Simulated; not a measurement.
# BeBH (singlet): one geometry, many settings at distance B1–H3 = 4.108 Å

What do other methods and options give for BeBH (singlet) at this geometry, and how long do they take?

Program: an electronic-structure code, Gaussian basis. Level of theory: the settings change from run to run. These are calculated values, not measurements.

19 further runs of the same task are left out: 14 that didn't finish, 5 set aside as unsound or not needed. Runs told in other sessions of the task aren't counted.

### Step 1. The geometry

The geometry derives from a PBE0/def2-TZVP stationary point (not a proven minimum). One bond is set to the value named and the two fragments are kept rigid.

3 atoms, charge 0, spin multiplicity 1.

Atoms are counted from 1 here; the program's logs count them from 0.

Bond lengths: B1–Be2 1.916 Å.

### Step 2. CISD/cc-pVDZ

in.yaml

```yaml
crystal:
  periodic: [false, false, false]
  atoms:
    - {symbol: B, position_ang: [0.000000, -0.278831, 0.698205]}
    - {symbol: Be, position_ang: [0.000000, 0.002758, -1.197408]}
    - {symbol: H, position_ang: [0.000000, 2.966039, 3.217427]}
basis:
  gaussian: {orbitals: cc-pVDZ}
correlation: {active_space: {ras: {orbitals: [5, 0, 28], electrons: 10, max_holes: 2, max_particles: 2}, fixed_orbitals: true}}
scf: {lower_state_search: light}
output: {forces: true}
```

Command:

```console
$ dft run in.yaml --threads 1 --pin off --events-out ev --progress --plain --max-ram 2393MiB
```

The program printed:

```text
Functional definition: HF
  name "HF"
  cite "Fock, Z. Phys. 61, 126 (1930) doi:10.1007/BF01340294"
  parent pbe
  exchange = exact_x
  correlation = 0
306 factors; integrals over basis functions are off by at most 1.0e-3 eV
mean field evaluation 1: about -1070.3616 eV, gradient 1.5e1 eV
mean field evaluation 2: about -1070.3666 eV, gradient 1.5e1 eV
mean field evaluation 4: about -1071.7021 eV, gradient 9.5e0 eV
mean field evaluation 8: about -1073.6921 eV, gradient 1.9e0 eV
mean field evaluation 16: about -1073.7187 eV, gradient 7.1e-5 eV
mean field evaluation 32: about -1073.7177 eV, gradient 2.7e-1 eV
mean field evaluation 64: about -1073.7177 eV, gradient 2.7e-1 eV
mean field -1073.71867082 eV, -39.4584333600 hartree, gradient 1.5e-6 eV, S^2 0.000000; 3 other end points of the search recorded, 0 dependent functions left out
reference -1073.71867082 eV, -39.4584333600 hartree; 5, 5 occupied and 28, 28 virtual orbitals, 306 factors
state -1079.19994534 eV, -39.6598664832 hartree
the calculation of the forces begins
Total energy: -1079.19994534 eV, -39.6598664832 hartree
Atom 0 at     0.000000    -0.278831     0.698205 Å, force    -0.000000    -0.021993     1.239150 eV/Å
Atom 1 at     0.000000     0.002758    -1.197408 Å, force     0.000000     0.209736    -1.063120 eV/Å
Atom 2 at     0.000000     2.966039     3.217427 Å, force     0.000000    -0.187743    -0.176030 eV/Å
Dipole moment:    -0.000000    -0.228964    -0.255608 e Å
```

Run time: 0.81 s. Hardware: 1 thread of AMD EPYC 7B13, shared host.

From the report: 15,381 determinants.

### Step 3. CISD/cc-pVDZ

Edit in.yaml of step 2 so:

```diff
@@ -7,5 +7,4 @@
 basis:
-  gaussian: {orbitals: cc-pVDZ}
+  gaussian: {orbitals: cc-pVDZ, point_charges: [{charge: -0.50, position_ang: [3.540, -0.965, 0.766]}]}
 correlation: {active_space: {ras: {orbitals: [5, 0, 28], electrons: 10, max_holes: 2, max_particles: 2}, fixed_orbitals: true}}
-scf: {lower_state_search: light}
 output: {forces: true}
```

The command is unchanged.

The program printed (excerpt; [...] marks lines left out):

```text
Functional definition: HF
  name "HF"
  cite "Fock, Z. Phys. 61, 126 (1930) doi:10.1007/BF01340294"
  parent pbe
[...]
306 factors; integrals over basis functions are off by at most 1.0e-3 eV
[...]
mean field -1074.03941168 eV, -39.4702203694 hartree, gradient 1.5e-6 eV, S^2 0.000000; 2 other end points of the search recorded, 0 dependent functions left out
reference -1074.03941168 eV, -39.4702203694 hartree; 5, 5 occupied and 28, 28 virtual orbitals, 306 factors
state -1079.33759495 eV, -39.6649250133 hartree
[...]
Total energy: -1079.33759495 eV, -39.6649250133 hartree
Atom 0 at     0.000000    -0.278831     0.698205 Å, force     0.018540    -0.013454     1.346857 eV/Å
Atom 1 at     0.000000     0.002758    -1.197408 Å, force     0.094761     0.191997    -1.105635 eV/Å
Atom 2 at     0.000000     2.966039     3.217427 Å, force    -0.011311    -0.195483    -0.180477 eV/Å
Dipole moment:     0.197442    -0.287947    -0.153652 e Å
```

Run time: 0.84 s. Hardware: 1 thread of AMD EPYC 7B13, shared host.

From the report: 27,441 determinants.

### Step 4. MP2 on RHF/6-31++G**

in.yaml

```yaml
crystal:
  periodic: [false, false, false]
  atoms:
    - {symbol: B, position_ang: [0.000000, -0.278831, 0.698205]}
    - {symbol: Be, position_ang: [0.000000, 0.002758, -1.197408]}
    - {symbol: H, position_ang: [0.000000, 2.966039, 3.217427]}
basis:
  gaussian: {orbitals: "6-31++G**"}
magnetization: {spin_polarized: false}
correlation: {method: mp2, electrons: outside_noble_gas}
scf: {lower_state_search: full}
```

Launched as before.

The program printed (excerpt; [...] marks lines left out):

```text
Functional definition: HF
  name "HF"
  cite "Fock, Z. Phys. 61, 126 (1930) doi:10.1007/BF01340294"
  parent pbe
[...]
378 factors; integrals over basis functions are off by at most 7.7e-4 eV
[...]
mean field -1073.91091631 eV, -39.4654982514 hartree, gradient 3.0e-6 eV, S^2 0.000000; 9 other end points of the search recorded, 0 dependent functions left out; unrestricted orbitals would lower it
[...]
unrestricted determinant -1078.27286533 eV, -39.6257969213 hartree, S^2 1.8141
2 core orbitals not correlated: weight in the atoms' cores, before any rotation towards them, 1.000 or more for the frozen orbitals, at most 0.000 for the correlated occupied ones
reference -1073.91091631 eV, -39.4654982514 hartree; 3, 3 occupied and 39, 39 virtual orbitals, 378 factors
second order -3.95266532 eV of doubles, -0.00000000 eV of singles
WARN: the method's energy lies above the unrestricted determinant's, so it is not that of the lowest state
Total energy: -1077.86358163 eV, -39.6107560227 hartree
```

It took 0.51 s on 1 thread of AMD EPYC 7B13, shared host.

The report marks this result as in doubt.

### Step 5. CASSCF(2,3)/STO-3G

in.yaml

```yaml
crystal:
  periodic: [false, false, false]
  atoms:
    - {symbol: B, position_ang: [0.000000, -0.278831, 0.698205]}
    - {symbol: Be, position_ang: [0.000000, 0.002758, -1.197408]}
    - {symbol: H, position_ang: [0.000000, 2.966039, 3.217427]}
basis:
  gaussian: {orbitals: STO-3G}
correlation: {active_space: {window: {electrons: 2, orbitals: 3}, states: [{multiplicity: 1, weights: [0.5, 1]}, {multiplicity: 3, weights: [1]}]}}
scf: {lower_state_search: full}
```

The command is unchanged.

The program printed (excerpt; [...] marks lines left out):

```text
Functional definition: HF
  name "HF"
  cite "Fock, Z. Phys. 61, 126 (1930) doi:10.1007/BF01340294"
  parent pbe
[...]
163 factors; integrals over basis functions are off by at most 2.2e-7 eV
[...]
a density is far from that of the atoms, so the factors are made again for it
166 factors; integrals over basis functions are off by at most 2.2e-7 eV
[...]
mean field -1054.72348847 eV, -38.7603732841 hartree, gradient 3.3e-6 eV, S^2 0.000000; 9 other end points of the search recorded, 0 dependent functions left out
reference -1054.72348847 eV, -38.7603732841 hartree; 5, 5 occupied and 6, 6 virtual orbitals, 166 factors
state -1061.08430152 eV, -38.9941288519 hartree
state -1059.86384394 eV, -38.9492778632 hartree
state -1061.08425248 eV, -38.9941270498 hartree
Total energy: -1060.59609887 eV, -38.9761877356 hartree
```

Wall time 0.36 s (1 thread of AMD EPYC 7B13, shared host).

From the report: 9 determinants; active occupations (of the averaged states) 1.00, 0.60, 0.40.

### Step 6. CCSDTQ on RHF/STO-3G

in.yaml

```yaml
crystal:
  periodic: [false, false, false]
  atoms:
    - {symbol: B, position_ang: [0.000000, -0.278831, 0.698205]}
    - {symbol: Be, position_ang: [0.000000, 0.002758, -1.197408]}
    - {symbol: H, position_ang: [0.000000, 2.966039, 3.217427]}
basis:
  gaussian: {orbitals: STO-3G}
magnetization: {spin_polarized: false}
correlation: {method: ccsdtq, electrons: outside_noble_gas}
accuracy: high
```

Launched as before.

The program printed (excerpt; [...] marks lines left out):

```text
Functional definition: HF
  name "HF"
  cite "Fock, Z. Phys. 61, 126 (1930) doi:10.1007/BF01340294"
  parent pbe
[...]
166 factors; integrals over basis functions are off by at most 2.2e-7 eV
[...]
mean field -1054.72348847 eV, -38.7603732841 hartree, gradient 3.9e-8 eV, S^2 0.000000; 11 other end points of the search recorded, 0 dependent functions left out; unrestricted orbitals would lower it
[...]
determinant -1054.72348847 eV, -38.7603732841 hartree, with singles and doubles -1061.36893884 eV, -39.0045890805 hartree
determinant -1054.61062588 eV, -38.7562256604 hartree, with singles and doubles -1061.29661200 eV, -39.0019311183 hartree
determinant -1051.97547981 eV, -38.6593858284 hartree, with singles and doubles -1059.93518363 eV, -38.9518995486 hartree
determinant -1051.97398446 eV, -38.6593308752 hartree, with singles and doubles -1059.30731908 eV, -38.9288259519 hartree
determinant -1051.83230809 eV, -38.6541243646 hartree, with singles and doubles -1059.21933753 eV, -38.9255926894 hartree
[...]
determinant -1051.97547983 eV, -38.6593858291 hartree, with singles and doubles -1059.93459421 eV, -38.9518778879 hartree
determinant -1051.97547983 eV, -38.6593858291 hartree, with no singles and doubles
[...]
unrestricted determinant -1062.23223166 eV, -39.0363145068 hartree, S^2 1.9211
2 core orbitals not correlated: weight in the atoms' cores, before any rotation towards them, 1.000 or more for the frozen orbitals, at most 0.000 for the correlated occupied ones
reference -1054.72348847 eV, -38.7603732841 hartree; 3, 3 occupied and 6, 6 virtual orbitals, 166 factors
second order -8.21137065 eV of doubles, -0.00000000 eV of singles
cycle   1  -3.19486166 eV  change    -1.4e0 eV  update   1.8e-1
[...]
cycle 131  -8.60087893 eV  change   2.5e-11 eV  update  1.1e-10
WARN: in the space of 8 natural orbitals, full CI finds another state of this spin 0.147 eV below this run's state, or below the method's energy where it doesn't find this run's state
WARN: the results are in doubt because among natural orbitals full CI differs from the method by -0.501 eV
Total energy: -1063.32436740 eV, -39.0764497549 hartree
In doubt: among natural orbitals full CI differs from the method by -0.501 eV
```

It took 2.2 s on 1 thread of AMD EPYC 7B13, shared host.

From the report: correlation -8.6009 eV; T1 0.099; largest double amplitude 1.04. The program marks this result as in doubt; its last lines say why.

### Step 7. CASCI(2,7)/cc-pVDZ

in.yaml

```yaml
crystal:
  periodic: [false, false, false]
  atoms:
    - {symbol: B, position_ang: [0.000000, -0.278831, 0.698205]}
    - {symbol: Be, position_ang: [0.000000, 0.002758, -1.197408]}
    - {symbol: H, position_ang: [0.000000, 2.966039, 3.217427]}
basis:
  gaussian: {orbitals: cc-pVDZ}
correlation: {active_space: {window: {electrons: 2, orbitals: 7}, fixed_orbitals: true, states: [{multiplicity: 1, weights: [0.5, 0.5, 1, 1]}], root: 0}}
output: {forces: true}
```

The command is unchanged.

The program printed (excerpt; [...] marks lines left out):

```text
Functional definition: HF
  name "HF"
  cite "Fock, Z. Phys. 61, 126 (1930) doi:10.1007/BF01340294"
  parent pbe
[...]
565 factors; integrals over basis functions are off by at most 1.9e-7 eV
[...]
mean field -1073.71868617 eV, -39.4584339243 hartree, gradient 1.5e-6 eV, S^2 0.000000; 3 other end points of the search recorded, 0 dependent functions left out
reference -1073.71868617 eV, -39.4584339243 hartree; 5, 5 occupied and 28, 28 virtual orbitals, 565 factors
state -1076.75789732 eV, -39.5701228739 hartree
state -1076.39950731 eV, -39.5569522839 hartree
state -1076.37200167 eV, -39.5559414701 hartree
state -1072.76950626 eV, -39.4235522057 hartree
[...]
Total energy: -1076.75789732 eV, -39.5701228739 hartree
Atom 0 at     0.000000    -0.278831     0.698205 Å, force    -0.000000    -0.431201     1.308887 eV/Å
Atom 1 at     0.000000     0.002758    -1.197408 Å, force    -0.000000     0.219977    -1.472117 eV/Å
Atom 2 at     0.000000     2.966039     3.217427 Å, force    -0.000000     0.211224     0.163230 eV/Å
Dipole moment:     0.000000     0.105508     0.230303 e Å
```

It took 0.36 s on 1 thread of AMD EPYC 7B13, shared host.

From the report: 29 determinants; active occupations (of the averaged states) 1.05, 0.33, 0.28, 0.17, 0.16, 0.00, 0.00.

### Step 8. MP2 on RHF/def2-SVP

in.yaml

```yaml
crystal:
  periodic: [false, false, false]
  atoms:
    - {symbol: B, position_ang: [0.000000, -0.278831, 0.698205]}
    - {symbol: Be, position_ang: [0.000000, 0.002758, -1.197408]}
    - {symbol: H, position_ang: [0.000000, 2.966039, 3.217427]}
basis:
  gaussian: {orbitals: def2-SVP}
magnetization: {spin_polarized: false}
correlation: {method: mp2, electrons: all}
```

Launched as before.

The program printed (excerpt; [...] marks lines left out):

```text
Functional definition: HF
  name "HF"
  cite "Fock, Z. Phys. 61, 126 (1930) doi:10.1007/BF01340294"
  parent pbe
[...]
324 factors; integrals over basis functions are off by at most 3.5e-4 eV
[...]
mean field -1072.45160743 eV, -39.4118696391 hartree, gradient 9.1e-6 eV, S^2 0.000000; 6 other end points of the search recorded, 0 dependent functions left out; unrestricted orbitals would lower it
unrestricted determinant -1077.21867391 eV, -39.5870561013 hartree, S^2 1.8221
reference -1072.45160743 eV, -39.4118696391 hartree; 5, 5 occupied and 23, 23 virtual orbitals, 324 factors
second order -4.36917575 eV of doubles, -0.00000000 eV of singles
WARN: the method's energy lies above the unrestricted determinant's, so it is not that of the lowest state
Total energy: -1076.82078318 eV, -39.5724338866 hartree
```

It took 0.33 s on 1 thread of AMD EPYC 7B13, shared host.

The report marks this result as in doubt.

### Step 9. BCCD/cc-pVDZ

Edit in.yaml of step 8 so:

```diff
@@ -7,4 +7,7 @@
 basis:
-  gaussian: {orbitals: def2-SVP}
+  gaussian: {orbitals: cc-pVDZ}
 magnetization: {spin_polarized: false}
-correlation: {method: mp2, electrons: all}
+hamiltonian: {xc: {name: B3LYP}}
+correlation: {method: bccd, electrons: all}
+scf: {lower_state_search: light}
+output: {forces: true}
```

Same command.

The program printed (excerpt; [...] marks lines left out):

```text
Functional definition: B3LYP
  name "B3LYP"
  cite "Stephens, Devlin, Chabalowski & Frisch, J. Phys. Chem. 98, 11623 (1994) doi:10.1021/j100096a001"
  cite "Becke, Phys. Rev. A 38, 3098 (1988) doi:10.1103/PhysRevA.38.3098"
  cite "Lee, Yang & Parr, Phys. Rev. B 37, 785 (1988) doi:10.1103/PhysRevB.37.785"
  cite "Vosko, Wilk & Nusair, Can. J. Phys. 58, 1200 (1980) doi:10.1139/p80-159"
[...]
306 factors; integrals over basis functions are off by at most 1.0e-3 eV
[...]
mean field -1083.43275079 eV, -39.8154192146 hartree, gradient 2.6e-6 eV, S^2 0.000000; 6 other end points of the search recorded, 0 dependent functions left out; unrestricted orbitals would lower it
[...]
unrestricted determinant -1078.42314003 eV, -39.6313194146 hartree, S^2 1.8258
reference -1073.18254828 eV, -39.4387312200 hartree; 5, 5 occupied and 28, 28 virtual orbitals, 306 factors
second order -5.79258947 eV of doubles, -0.46015981 eV of singles
cycle   1  -4.59675251 eV  change    -1.2e0 eV  update   1.6e-1
[...]
cycle  44  -7.26481807 eV  change    1.4e-7 eV  update   3.6e-8
WARN: these amplitudes may be one of several solutions (largest doubles amplitude 0.80, level shift 8.00 eV)
[...]
Total energy: -1080.44736635 eV, -39.7057083597 hartree
Atom 0 at     0.000000    -0.278831     0.698205 Å, force     0.000000    -0.039314     0.508045 eV/Å
Atom 1 at     0.000000     0.002758    -1.197408 Å, force    -0.000000     0.080361    -0.470017 eV/Å
Atom 2 at     0.000000     2.966039     3.217427 Å, force    -0.000000    -0.041047    -0.038029 eV/Å
Dipole moment:     0.000000     0.021691    -0.179989 e Å
```

Wall time 2.3 s (1 thread of AMD EPYC 7B13, shared host).

From the report: correlation -7.2648 eV; largest double amplitude 0.80. The report flags that the cluster equations may have other roots.

### Step 10. BCCD(T)/cc-pVDZ

in.yaml

```yaml
crystal:
  periodic: [false, false, false]
  atoms:
    - {symbol: B, position_ang: [0.000000, -0.278831, 0.698205]}
    - {symbol: Be, position_ang: [0.000000, 0.002758, -1.197408]}
    - {symbol: H, position_ang: [0.000000, 2.966039, 3.217427]}
basis:
  gaussian: {orbitals: cc-pVDZ}
magnetization: {spin_polarized: true, initial_magnetization: 0}
hamiltonian: {xc: {name: PBE}}
correlation: {method: bccd_t, electrons: outside_noble_gas}
accuracy: high
scf: {lower_state_search: off}
output: {forces: true}
```

Launched as before.

The program printed (excerpt; [...] marks lines left out):

```text
Functional definition: PBE
  name "PBE"
  cite "Perdew, Burke & Ernzerhof, Phys. Rev. Lett. 77, 3865 (1996) doi:10.1103/PhysRevLett.77.3865"
  parent pbe
[...]
622 factors; integrals over basis functions are off by at most 2.2e-9 eV
[...]
mean field -1082.61016248 eV, -39.7851896514 hartree, gradient 1.6e-8 eV, S^2 1.444604; 0 other end points of the search recorded, 0 dependent functions left out
2 core orbitals not correlated: weight in the atoms' cores, before any rotation towards them, 1.000 or more for the frozen orbitals, at most 0.000 for the correlated occupied ones
reference -1077.89437475 eV, -39.6118876490 hartree; 3, 3 occupied and 28, 28 virtual orbitals, 622 factors
second order -2.08746560 eV of doubles, -0.24477205 eV of singles
cycle   1  -2.70412330 eV  change   -3.6e-1 eV  update   7.1e-2
[...]
cycle  49  -2.96900973 eV  change  -1.6e-10 eV  update  5.7e-10
perturbative correction -0.16794959 eV, -0.0061720337 hartree
[...]
Total energy: -1081.03133407 eV, -39.7271687779 hartree
Atom 0 at     0.000000    -0.278831     0.698205 Å, force    -0.000000    -0.062263     0.438882 eV/Å
Atom 1 at     0.000000     0.002758    -1.197408 Å, force     0.000000     0.067233    -0.433352 eV/Å
Atom 2 at     0.000000     2.966039     3.217427 Å, force     0.000000    -0.004971    -0.005530 eV/Å
Dipole moment:    -0.000000     0.027465    -0.220937 e Å
Checks for a lower state left out: starts, cluster_reference, orbital_swaps, neighbouring_geometries, increment
```

It took 7.5 s on 1 thread of AMD EPYC 7B13, shared host.

From the report: ⟨S²⟩ of the determinant 1.445 (pure singlet: 0.00); correlation -3.1370 eV; largest double amplitude 0.23. The determinant of BCCD(T) (⟨S²⟩ 1.44) is far from a pure spin state, so its energy mixes those of several spin states; that is harmless only where they are near-degenerate.

### Step 11. The runs in one table

Where basis and cores are those of an earlier FCI/cc-pVDZ run (-1081.1918 eV), and the records show the same count of frozen orbitals and kind of state, the miss against it is given; a blank cell means that this couldn't be shown. † marks a result that the program doubts.

| level | correlated | functions | energy (eV) | from FCI (meV) | time |
| --- | --- | --- | --- | --- | --- |
| CISD/cc-pVDZ | all | 33 | -1079.1999 |  | 0.81 s |
| CISD/cc-pVDZ (beside a point charge) | all | 33 | -1079.3376 |  | 0.84 s |
| MP2 on RHF/6-31++G** † | outside noble gas | 44 | -1077.8636 |  | 0.51 s |
| CASSCF(2,3)/STO-3G (mean of several states) |  | 11 | -1060.5961 |  | 0.36 s |
| CCSDTQ on RHF/STO-3G † | outside noble gas | 11 | -1063.3244 |  | 2.2 s |
| CASCI(2,7)/cc-pVDZ (lowest root of an average) |  | 33 | -1076.7579 |  | 0.36 s |
| MP2 on RHF/def2-SVP † | all | 28 | -1076.8208 |  | 0.33 s |
| BCCD/cc-pVDZ (on B3LYP orbitals) † | all | 33 | -1080.4474 |  | 2.3 s |
| BCCD(T)/cc-pVDZ (on PBE orbitals) | outside noble gas | 33 | -1081.0313 | 160.5 | 7.5 s |

### Step 12. Outcome

| quantity | value |
| --- | --- |
| runs | 9 |
| quickest | MP2 on RHF/def2-SVP †, 0.33 s |
| slowest | BCCD(T)/cc-pVDZ (on PBE orbitals), 7.5 s |

**Reading.** Total energies in different bases, with other cores or another treatment of relativity can't be set against each other. BCCD(T)/cc-pVDZ (on PBE orbitals) took 23 times as long as MP2 on RHF/def2-SVP †; the jobs differ in more than the method. Cores frozen from Kohn-Sham orbitals shift the total energy.
